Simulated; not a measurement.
# Ta3Ru: other elements on the same sites, part 4 of 4

What happens to the structure of Ta3Ru under Ta → V; Ru → Si? Each swap replaces an element on all its sites; cell and atoms are relaxed again.

DFT r2SCAN, scalar-relativistic, plane waves, PAW. The steps go on from the part before.

## Step 9: Relaxing cell and atoms (Ta3Si)

Contents of input.yaml:

```yaml
crystal:
  lattice:
    - [0.0, 3.2113035049, 3.2113035049]
    - [3.2113035049, 0.0, 3.2113035049]
    - [3.2113035049, 3.2113035049, 0.0]
  atoms:
    - { symbol: Ta, position: [0.25, 0.25, 0.25] }
    - { symbol: Ta, position: [0.75, 0.75, 0.75] }
    - { symbol: Ta, position: [0.5, 0.5, 0.5] }
    - { symbol: Si, position: [0.0, 0.0, 0.0] }
basis:
  ecutwfc: 500
kpoints:
  mp_grid: { grid: [12, 12, 12] }
hamiltonian:
  xc: r2scan
scf:
  occupations: { method: gaussian, width: 0.1 }
output:
  forces: true
  stress: true
  eigenvalues: true
relax:
  adjacent_minimum: "off"
  f_tol: 0.01
  max_steps: 60
  cell: { stress_tol: 0.1 }
```

Launch:

```
$ dft run input.yaml --threads 1 --pin off --max-ram 2560MiB --backend cpu --events-out ev --progress --plain --runs-dir out
```

Log:

```text
Warning: RAYON_NUM_THREADS=1 ignored (pool sized by the plan → 1); use --threads N
Engine: dft, x86_64-unknown-linux-gnu
Pseudopotentials: kind: paw
Pseudopotential: Ta, paw, valence charge 13, recommended cutoff 500 eV (meta_gga), Ta.paw
Pseudopotential: Si, paw, valence charge 4, recommended cutoff 500 eV (meta_gga), Si.paw
Functional definition: r2SCAN
  parameter k0 = 0.174
  parameter k1 = 0.065
  parameter a1 = 4.9479
  exchange = r2scan_x(k0 = k0, k1 = k1, a1 = a1)
  correlation = r2scan_c
Crystal: 4 atoms, lattice volume = 66.233 Å³
Basis set: ecut = 500 eV, 1687 PW (Γ), exchange–correlation on 144×144×144 points (64 copies of the dense FFT grid, shifted against one another)
Bands: 26, of which v1, the nominal top of the filled ones, is band 22 counted from 1 (21 counted from 0)
Symmetry: 48 space group operations
Space group: Fm-3m (ITA 225), of the structure as read, at distance tolerance 4.0e-5 Å
k-points: 72 of 1728
Non-local potential: Ta, projectors of the file, l = 0: 3, l = 1: 2, l = 2: 2, l = 3: 1
Non-local potential: Si, projectors of the file, l = 0: 2, l = 1: 2, l = 2: 2
PAW form: soft (Blöchl's): semilocal exchange-correlation on the pseudo side does not see the compensation charge
PAW frozen core: Ta, regenerated for the run's functional (the file was generated under x = pbe(κ = 0.804, μ = 0.2195149727645171), c = pbe(β = 0.06672455060314922))
PAW frozen core: Si, regenerated for the run's functional (the file was generated under x = pbe(κ = 0.804, μ = 0.2195149727645171), c = pbe(β = 0.06672455060314922))
PAW one-centre angular grid: Ta, 590 points (default); XC on 160 Gauss nodes
PAW one-centre angular grid: Si, 302 points (default); XC on 160 Gauss nodes
Initial density: superposition of atomic densities (neutral atoms: chi_scale 0, normalization atom), corrected by the library's trained network
Initial wavefunctions: pseudopotential atomic-orbital guess
Functional: x = r2scan, c = r2scan; τ floored in thin density (d = 2e-4 eV/Å³)
SCF iter   1: F=—  HF=-30472.059310 eV  |F-HF|=—  |Δ(HF+E_count)|=         —  Δρ=1.33e-2  dr2=1.88e-1  dr2_τ=8.24e-2  ethr=1.77e-3  ⟨swp⟩=5.3  Hψ=8128  notcnv=0
preconditioner: auto → Kerker (q_TF=auto, 2.539 Å⁻¹)  [metal: Δε(μ)=0.018 eV  Ē_g=5.245 eV  σ=0.100 eV  W_gap=0.10  n_scr=14 (ndim 8)  ℏωp=19.9 eV  f_vac=0.000  D(μ)=3.62/eV (n_scr^D=26)]
SCF iter   2: F=—  HF=-30472.125600 eV  |F-HF|=—  |Δ(HF+E_count)|=   6.63e-2  Δρ=6.78e-3  dr2=3.09e-2  dr2_τ=3.43e-3  ethr=4.38e-4  ⟨swp⟩=2.6  Hψ=3156  notcnv=0  defer=21
SCF iter   3: F=—  HF=-30472.126653 eV  |F-HF|=—  |Δ(HF+E_count)|=   1.05e-3  Δρ=1.97e-3  dr2=2.25e-3  dr2_τ=3.29e-4  ethr=7.19e-5  ⟨swp⟩=2.0  Hψ=2471  notcnv=0  defer=21
SCF iter   4: F=—  HF=-30472.126876 eV  |F-HF|=—  |Δ(HF+E_count)|=   2.23e-4  Δρ=3.72e-4  dr2=9.37e-5  dr2_τ=1.08e-5  ethr=5.24e-6  ⟨swp⟩=2.0  Hψ=2531  notcnv=0  defer=21
SCF iter   5: F=—  HF=-30472.126882 eV  |F-HF|=—  |Δ(HF+E_count)|=   6.52e-6  Δρ=7.25e-5  dr2=3.22e-6  dr2_τ=1.89e-7  ethr=2.18e-7  ⟨swp⟩=2.0  Hψ=2533  notcnv=0  defer=23
SCF iter   6: F=-30472.126882 eV  HF=-30472.126882 eV  |F-HF|=1.62e-9  |Δ(HF+E_count)|=   2.90e-7  Δρ=8.52e-6  dr2=3.72e-8  dr2_τ=1.60e-8  ethr=2.33e-10  ⟨swp⟩=6.3  Hψ=9717  notcnv=0
SCF 1 converged in 6 iterations: F = -30472.126882 eV  dr2 = 3.72e-8
relax step   1: F+E_penalty+E_count = -30472.12688232 eV  Δ(F+E_penalty+E_count) = +0.000e0 eV  max|allowed force component| = 2.313e-17 eV/Å  Δτ_max = 0.0000 Å  P = +0.129 GPa  Ω = 66.233 Å³  (6 SCF iters, dr2 threshold 1.00e-7 eV, accepted)
Crystal: 4 atoms, lattice volume = 66.369 Å³
Initial density: handed on by an earlier stage of this run
Initial wavefunctions: those handed on with the density
iter 1 solved again at ethr=2.42e-8 eV; its pass at ethr=3.10e-3 eV (dr2=1.04e-5 eV) is discarded
SCF iter   1: F=—  HF=-30472.126555 eV  |F-HF|=—  |Δ(HF+E_count)|=         —  Δρ=9.72e-5  dr2=1.12e-5  dr2_τ=1.55e-4  ethr=2.42e-8  ⟨swp⟩=3.4  Hψ=11360  notcnv=0
preconditioner: auto → Kerker (q_TF=auto, 2.538 Å⁻¹)  [metal: Δε(μ)=0.010 eV  Ē_g=5.297 eV  σ=0.100 eV  W_gap=0.05  n_scr=14 (ndim 8)  ℏωp=19.9 eV  f_vac=0.000  D(μ)=3.54/eV (n_scr^D=26)]
SCF iter   2: F=—  HF=-30472.126769 eV  |F-HF|=—  |Δ(HF+E_count)|=   2.14e-4  Δρ=5.20e-5  dr2=1.49e-6  dr2_τ=1.87e-7  ethr=2.42e-8  ⟨swp⟩=2.1  Hψ=3439  notcnv=0
SCF iter   3: F=—  HF=-30472.126770 eV  |F-HF|=—  |Δ(HF+E_count)|=   6.57e-7  Δρ=1.91e-5  dr2=1.42e-7  dr2_τ=6.94e-8  ethr=3.47e-9  ⟨swp⟩=2.0  Hψ=2545  notcnv=0
SCF iter   4: F=-30472.126770 eV  HF=-30472.126770 eV  |F-HF|=8.44e-10  |Δ(HF+E_count)|=   5.82e-8  Δρ=5.02e-6  dr2=1.02e-8  dr2_τ=3.83e-9  ethr=9.70e-11  ⟨swp⟩=6.0  Hψ=8293  notcnv=0
SCF 2 converged in 4 iterations: F = -30472.126770 eV  dr2 = 1.02e-8
relax step   2: F+E_penalty+E_count = -30472.12676961 eV  Δ(F+E_penalty+E_count) = +1.127e-4 eV  max|allowed force component| = 1.018e-16 eV/Å  Δτ_max = 0.0000 Å  P = -0.293 GPa  Ω = 66.369 Å³  energy of the carried Pulay correction = -4.268e-5 eV  (4 SCF iters, dr2 threshold 4.17e-8 eV, rejected (line search))
Crystal: 4 atoms, lattice volume = 66.274 Å³
iter 1 solved again at ethr=1.04e-8 eV; its pass at ethr=3.10e-3 eV (dr2=4.45e-6 eV) is discarded
SCF iter   1: F=—  HF=-30472.126783 eV  |F-HF|=—  |Δ(HF+E_count)|=         —  Δρ=6.43e-5  dr2=4.83e-6  dr2_τ=7.53e-5  ethr=1.04e-8  ⟨swp⟩=3.3  Hψ=11308  notcnv=0
preconditioner: auto → Kerker (q_TF=auto, 2.539 Å⁻¹)  [metal: Δε(μ)=0.009 eV  Ē_g=5.303 eV  σ=0.100 eV  W_gap=0.05  n_scr=14 (ndim 8)  ℏωp=19.9 eV  f_vac=0.000  D(μ)=3.53/eV (n_scr^D=26)]
SCF iter   2: F=—  HF=-30472.126885 eV  |F-HF|=—  |Δ(HF+E_count)|=   1.02e-4  Δρ=3.49e-5  dr2=6.19e-7  dr2_τ=8.74e-8  ethr=1.04e-8  ⟨swp⟩=2.1  Hψ=3445  notcnv=0
SCF iter   3: F=—  HF=-30472.126886 eV  |F-HF|=—  |Δ(HF+E_count)|=   6.18e-7  Δρ=1.31e-5  dr2=6.12e-8  dr2_τ=3.22e-8  ethr=1.44e-9  ⟨swp⟩=2.0  Hψ=2534  notcnv=0
SCF iter   4: F=—  HF=-30472.126886 eV  |F-HF|=—  |Δ(HF+E_count)|=   3.21e-8  Δρ=3.46e-6  dr2=4.36e-9  dr2_τ=1.78e-9  ethr=1.42e-10  ⟨swp⟩=3.0  Hψ=3621  notcnv=0
SCF iter   5: F=—  HF=-30472.126886 eV  |F-HF|=—  |Δ(HF+E_count)|=   2.28e-9  Δρ=9.13e-7  dr2=2.84e-10  dr2_τ=3.46e-11  ethr=1.01e-11  ⟨swp⟩=2.0  Hψ=2565  notcnv=0
SCF iter   6: F=-30472.126886 eV  HF=-30472.126886 eV  |F-HF|=7.28e-12  |Δ(HF+E_count)|=  2.58e-10  Δρ=1.54e-7  dr2=1.42e-11  dr2_τ=8.24e-13  ethr=1.00e-12  ⟨swp⟩=5.0  Hψ=6302  notcnv=0
SCF 3 converged in 6 iterations: F = -30472.126886 eV  dr2 = 1.42e-11
relax step   3: F+E_penalty+E_count = -30472.12688595 eV  Δ(F+E_penalty+E_count) = -3.626e-6 eV  max|allowed force component| = 1.342e-16 eV/Å  Δτ_max = 0.0000 Å  P = -0.000 GPa  Ω = 66.274 Å³  energy of the carried Pulay correction = -1.304e-5 eV  (6 SCF iters, accepted)
Initial wavefunctions: pseudopotential atomic-orbital guess (no wavefunctions were taken with the density)
iter 1 solved again at ethr=1.80e-8 eV; its pass at ethr=3.10e-3 eV (dr2=7.75e-6 eV) is discarded
SCF iter   1: F=—  HF=-30472.126897 eV  |F-HF|=—  |Δ(HF+E_count)|=         —  Δρ=1.05e-6  dr2=8.84e-11  dr2_τ=8.22e-10  ethr=1.80e-8  ⟨swp⟩=4.0  Hψ=14389  notcnv=0
eigensolver tolerance schedule: the retry pair's looser diagonalisation over-reported the residual by 87695.40 of it (diagonalisation noise at 1.04 of the residual, at the tolerance the schedule requests for it); recorded, not acted on — ethr = c·dr2/N_el stays at c = 1.0e-1
SCF iter   2: F=—  HF=-30472.126896 eV  |F-HF|=—  |Δ(HF+E_count)|=   7.60e-7  Δρ=5.77e-7  dr2=3.64e-11  dr2_τ=2.69e-11  ethr=1.00e-12  ⟨swp⟩=4.7  Hψ=9523  notcnv=0
SCF iter   3: F=-30472.126896 eV  HF=-30472.126896 eV  |F-HF|=0.00e0  |Δ(HF+E_count)|=  2.18e-11  Δρ=1.48e-7  dr2=2.39e-12  dr2_τ=3.55e-12  ethr=1.00e-12  ⟨swp⟩=3.0  Hψ=6098  notcnv=0
SCF 4 converged in 3 iterations: F = -30472.126896 eV  dr2 = 2.39e-12
relax step   4: F+E_penalty+E_count = -30472.12689583 eV  Δ(F+E_penalty+E_count) = -9.885e-6 eV  max|allowed force component| = 1.342e-16 eV/Å  Δτ_max = 0.0000 Å  P = -0.000 GPa  Ω = 66.274 Å³  stress off target by 2.88e-4 GPa  SCF on the basis re-selected at this cell (its energy is not comparable with the rows above)  (3 SCF iters)
basis re-selected at this cell: Δ(F+E_penalty+E_count) = -9.885e-6 eV, ΔP = +0.000 GPa vs the last step (what re-selecting the basis moved, of the pressure what is left beyond the Pulay correction that the steps carried, after the strain that the cell walked since its last selection, with what the two solves' SCF thresholds leave and, on support functions, any second-order correction that the steps lacked; it is no measure of the basis error at this ecutwfc). This SCF's stress stands 2.88e-4 GPa from its target on what of the cell is left free (relax.cell.stress_tol is 1.00e-1 GPa) and its largest allowed force component is 1.34e-16 eV/Å (relax.f_tol is 1.00e-2 eV/Å): within both
SCF converged after 3 iterations
Free energy (F): -30472.126896 eV
Harris-Foulkes:  -30472.126896 eV  (|F-HF|=0.00e0)
Internal energy: -30472.109256 eV  (E = F + TS)
E sigma→0 (E₀):  -30472.118076 eV
Entropy (-TS):   -0.017640 eV (-4.410 meV/atom)
Fermi energy:    17.951135 eV
--- Per-component energies (eV) ---
  E_band       = -344.857108
  E_kinetic    = 1148.697331
  E_local      = -1905.263640  (includes V_loc(G=0)·N_el)
  E_nonlocal   = 69.545975
  E_hartree    = 695.828817
  E_xc         = -667.028122
  E_vxc        = -719.710330  (∫ρ·V_xc dr)
  E_paw        = -25789.681004  (= ΣΔE_a)
  E_vpaw       = -365.735623  (= ΣTr[D̂ρ^β])
  E_aug_tail   = 0.000252  (compensation charges beyond the density's cutoff)
  E_vtau       = 35.951285  (kinetic-family band-sum trace: ∫τ·v_τ [+ j·A + Jᵃ·Aᵃ] dr)
  E_ewald      = -4021.863589
  E_core_change = -2.345274  (= ΣΔE_core)
  E_smearing   = -0.017640  (= −TS)
  E_closure    = 0.000000  (closes the sum)
  Σ components = -30472.126896   (vs F -30472.126896, Δ=0.00e0)
--- Forces (eV/Å), atoms counted from 1 ---
  atom   1  Ta    -0.00000000    -0.00000000    -0.00000000
  atom   2  Ta     0.00000000     0.00000000     0.00000000
  atom   3  Ta    -0.00000000     0.00000000     0.00000000
  atom   4  Si     0.00000000    -0.00000000     0.00000000
  max |Σ_I F_I| component: 1.85e-17 eV/Å
--- Stress (GPa, compression-positive) ---
       -0.000288       0.000000       0.000000
        0.000000      -0.000288       0.000000
        0.000000       0.000000      -0.000288
  P = ⅓ Tr σ = -0.0003 GPa (-0.003 kbar)
--- Band table (eV; the first three rows and the last of 72) ---
  k-point 0: bands = ["-51.5124", "-51.4538", "-50.8760", "-17.5311", "-17.5311", "-17.5311", "-17.5297", "-17.5297", "-17.5297", "-16.6698", "-16.6698", "-16.6698", "6.6321", "13.7071", "13.7071", "13.7071", "13.9923", "13.9923", "16.9314", "16.9314", "16.9314", "18.1410", "20.6993", "20.6993", "20.6993", "22.5962"]
  k-point 1: bands = ["-51.5108", "-51.4545", "-50.8771", "-17.6006", "-17.5698", "-17.5698", "-17.4944", "-17.4944", "-17.4524", "-16.6793", "-16.6663", "-16.6663", "6.7322", "13.5005", "13.5535", "13.5535", "14.2645", "14.2645", "16.8069", "16.8959", "16.8959", "18.4863", "20.3386", "20.4963", "20.4963", "22.5323"]
  k-point 2: bands = ["-51.5063", "-51.4564", "-50.8798", "-17.6497", "-17.6089", "-17.6089", "-17.4645", "-17.4645", "-17.3853", "-16.7016", "-16.6567", "-16.6567", "7.0202", "13.0421", "13.4220", "13.4220", "14.7338", "14.7338", "16.4048", "16.8060", "16.8060", "19.2782", "19.8162", "20.0149", "20.0149", "22.3984"]
  k-point 71: bands = ["-51.4733", "-51.4733", "-50.8971", "-17.8982", "-17.6364", "-17.6364", "-17.5791", "-17.2498", "-17.2456", "-16.6885", "-16.6885", "-16.5821", "8.9260", "12.3549", "12.3549", "13.9191", "14.5091", "16.1366", "16.1366", "16.6696", "17.6272", "17.6272", "18.1920", "19.4247", "20.5929", "20.6216"]
--- Relaxed structure (3 steps of the walk, 2 accepted, 1 SCFs on fresh bases) ---
  F+E_penalty+E_count = -30472.12689583 eV   max|allowed force component| = 1.342e-16 eV/Å   (the final SCF, on the basis selected at the relaxed cell)
  cell:  # Å, volume = 66.2745 Å³
    - [0.0, 3.211974742047786, 3.211974742047786]
    - [3.211974742047786, -3.741913836657699e-35, 3.211974742047786]
    - [3.211974742047786, 3.211974742047786, -3.741913836657699e-35]
  atoms:
    - { symbol: Ta, position: [0.25000000000000006, 0.25000000000000006, 0.25000000000000006] }
    - { symbol: Ta, position: [0.7500000000000001, 0.7500000000000001, 0.7500000000000001] }
    - { symbol: Ta, position: [0.5000000000000001, 0.5000000000000001, 0.5000000000000001] }
    - { symbol: Si, position: [-5.44192806925886e-37, 4.019217726488496e-36, 1.7594753981774167e-36] }
```

It took 28 s on 1 thread of Intel Xeon 6975P-C (Granite Rapids), shared host; peak memory 0.69 GiB.

Step by step:

```
step  energy from step 1 (eV/cell)  largest force component (eV/Å)  pressure (GPa)  volume (Å³)
   1                        0.0000                          0.0000            0.13        66.23
   2                        0.0001                          0.0000           -0.29        66.37
   3                        0.0000                          0.0000            0.00        66.27
   4                        0.0000                          0.0000            0.00        66.27
```

Step 1 is the start. Step 4 repeats the geometry before it on a plane-wave basis chosen anew for that cell, so its energy need not be comparable with the rows above. Step 2 was tried and not accepted.

Lengths and angles in the start's conventional setting:

|  | before | after | change |
| --- | --- | --- | --- |
| a (Å) | 6.423 | 6.424 | 0.0 % |
| b (Å) | 6.423 | 6.424 | 0.0 % |
| c (Å) | 6.423 | 6.424 | 0.0 % |
| volume (Å³/atom) | 16.56 | 16.57 | +0.1 % |
| shortest distance (Å) | 2.781 | 2.782 | 0.0 % |
| space group (0.01 Å) | Fm-3m | Fm-3m | same |

Forces and stress were held to the start's 48 operations: a distortion of lower symmetry was not tested.

## Step 10: Changed: scf.algorithm direct_min, mixing.algorithm anderson, mixing.beta 0.5, mixing.ndim 16

Contents of input.yaml:

```yaml
crystal:
  lattice:
    - [0.0, 3.211974742, 3.211974742]
    - [3.211974742, 0.0, 3.211974742]
    - [3.211974742, 3.211974742, 0.0]
  atoms:
    - { symbol: Ta, position: [0.25, 0.25, 0.25] }
    - { symbol: Ta, position: [0.75, 0.75, 0.75] }
    - { symbol: Ta, position: [0.5, 0.5, 0.5] }
    - { symbol: Si, position: [0.0, 0.0, 0.0] }
basis:
  ecutwfc: 500
kpoints:
  mp_grid: { grid: [12, 12, 12] }
hamiltonian:
  xc: r2scan
scf:
  occupations: { method: gaussian, width: 0.1 }
  algorithm: direct_min
  mixing: { algorithm: anderson, beta: 0.5, ndim: 16 }
output:
  forces: true
  eigenvalues: true
  stress: true
```

Launch:

```
$ dft run input.yaml --threads 1 --pin off --max-ram 2560MiB --backend cpu --events-out ev --progress --plain --runs-dir out
```

Log, shortened:

```text
Warning: RAYON_NUM_THREADS=1 ignored (pool sized by the plan → 1); use --threads N
[...]
[... 4 set-up lines as earlier in the session ...]
[...]
Crystal: 4 atoms, lattice volume = 66.274 Å³
[...]
  atom   1  Ta     0.00000000     0.00000000    -0.00000000
  atom   2  Ta     0.00000000     0.00000000    -0.00000000
  atom   3  Ta     0.00000000     0.00000000     0.00000000
  atom   4  Si    -0.00000000     0.00000000     0.00000000
[...]
--- Stress (GPa, compression-positive) ---
       -0.000360      -0.000000      -0.000000
        0.000000      -0.000360       0.000000
       -0.000000       0.000000      -0.000360
  P = ⅓ Tr σ = -0.0004 GPa (-0.004 kbar)
--- Band table (eV; the first three rows and the last of 72) ---
[... band rows left out ...]
[...]
```

Run time: 29 s. Hardware: 1 thread of Intel Xeon 6975P-C (Granite Rapids), shared host; peak memory 0.8 GiB.

| run | ending | energy change | pressure (GPa) | gap (eV) | force (eV/Å) | cycles | time |
| --- | --- | --- | --- | --- | --- | --- | --- |
| step 9 | converged | 0 | 0.0 | 0.00 | 0.00 | - | 28 s |
| variant | converged | 0.0 meV/atom | 0.0 | 0.00 | 0.00 | 6 | 29 s |

The changed solver and mixing doesn't alter the result here (within 0.5 meV/atom).

## Step 11: The crystals compared

```
   swap  formula  volume (Å³/atom)  a (Å)  b (Å)  c (Å)  gap (eV)  space group  ΔH_f (eV/atom)
   none    Ta3Ru             16.61  4.546  4.546  4.546     metal  Fm-3m (225)          -0.238
 Ta → V     V3Ru             13.14  4.204  4.204  4.204     metal  Fm-3m (225)          -0.323
Ru → Si    Ta3Si             16.57  4.542  4.542  4.542     metal  Fm-3m (225)          -0.024
```

Lengths are those of the computed cell. ΔH_f is taken against the elements in their standard states, computed with the same functional; temperature and zero-point motion are left out.

## Step 12: What came out

This closing draws on all 4 parts.

```
                                                                                                               quantity                                                value
                                                                                                          Ta → V (V3Ru)  13.14 Å³/atom, gap none (metal), ΔH_f -0.32 eV/atom
                                                                                                        Ru → Si (Ta3Si)  16.57 Å³/atom, gap none (metal), ΔH_f -0.02 eV/atom
step 10, run with scf.algorithm direct_min, mixing.algorithm anderson, mixing.beta 0.5, mixing.ndim 16 (against step 9)                                         0.0 meV/atom
```

**Reading.** Per atom and against the relaxed parent, Ta3Si is the largest of the new crystals (-0.2 %) and V3Ru the smallest (-20.9 %). All of them are metals at this level. V3Ru has the lowest formation energy in this structure (-0.32 eV/atom). A negative value alone does not show stability: other structures and competing compounds were not computed. Some runs ended without the moments they were started with. Spin-orbit coupling is left out for Ta.
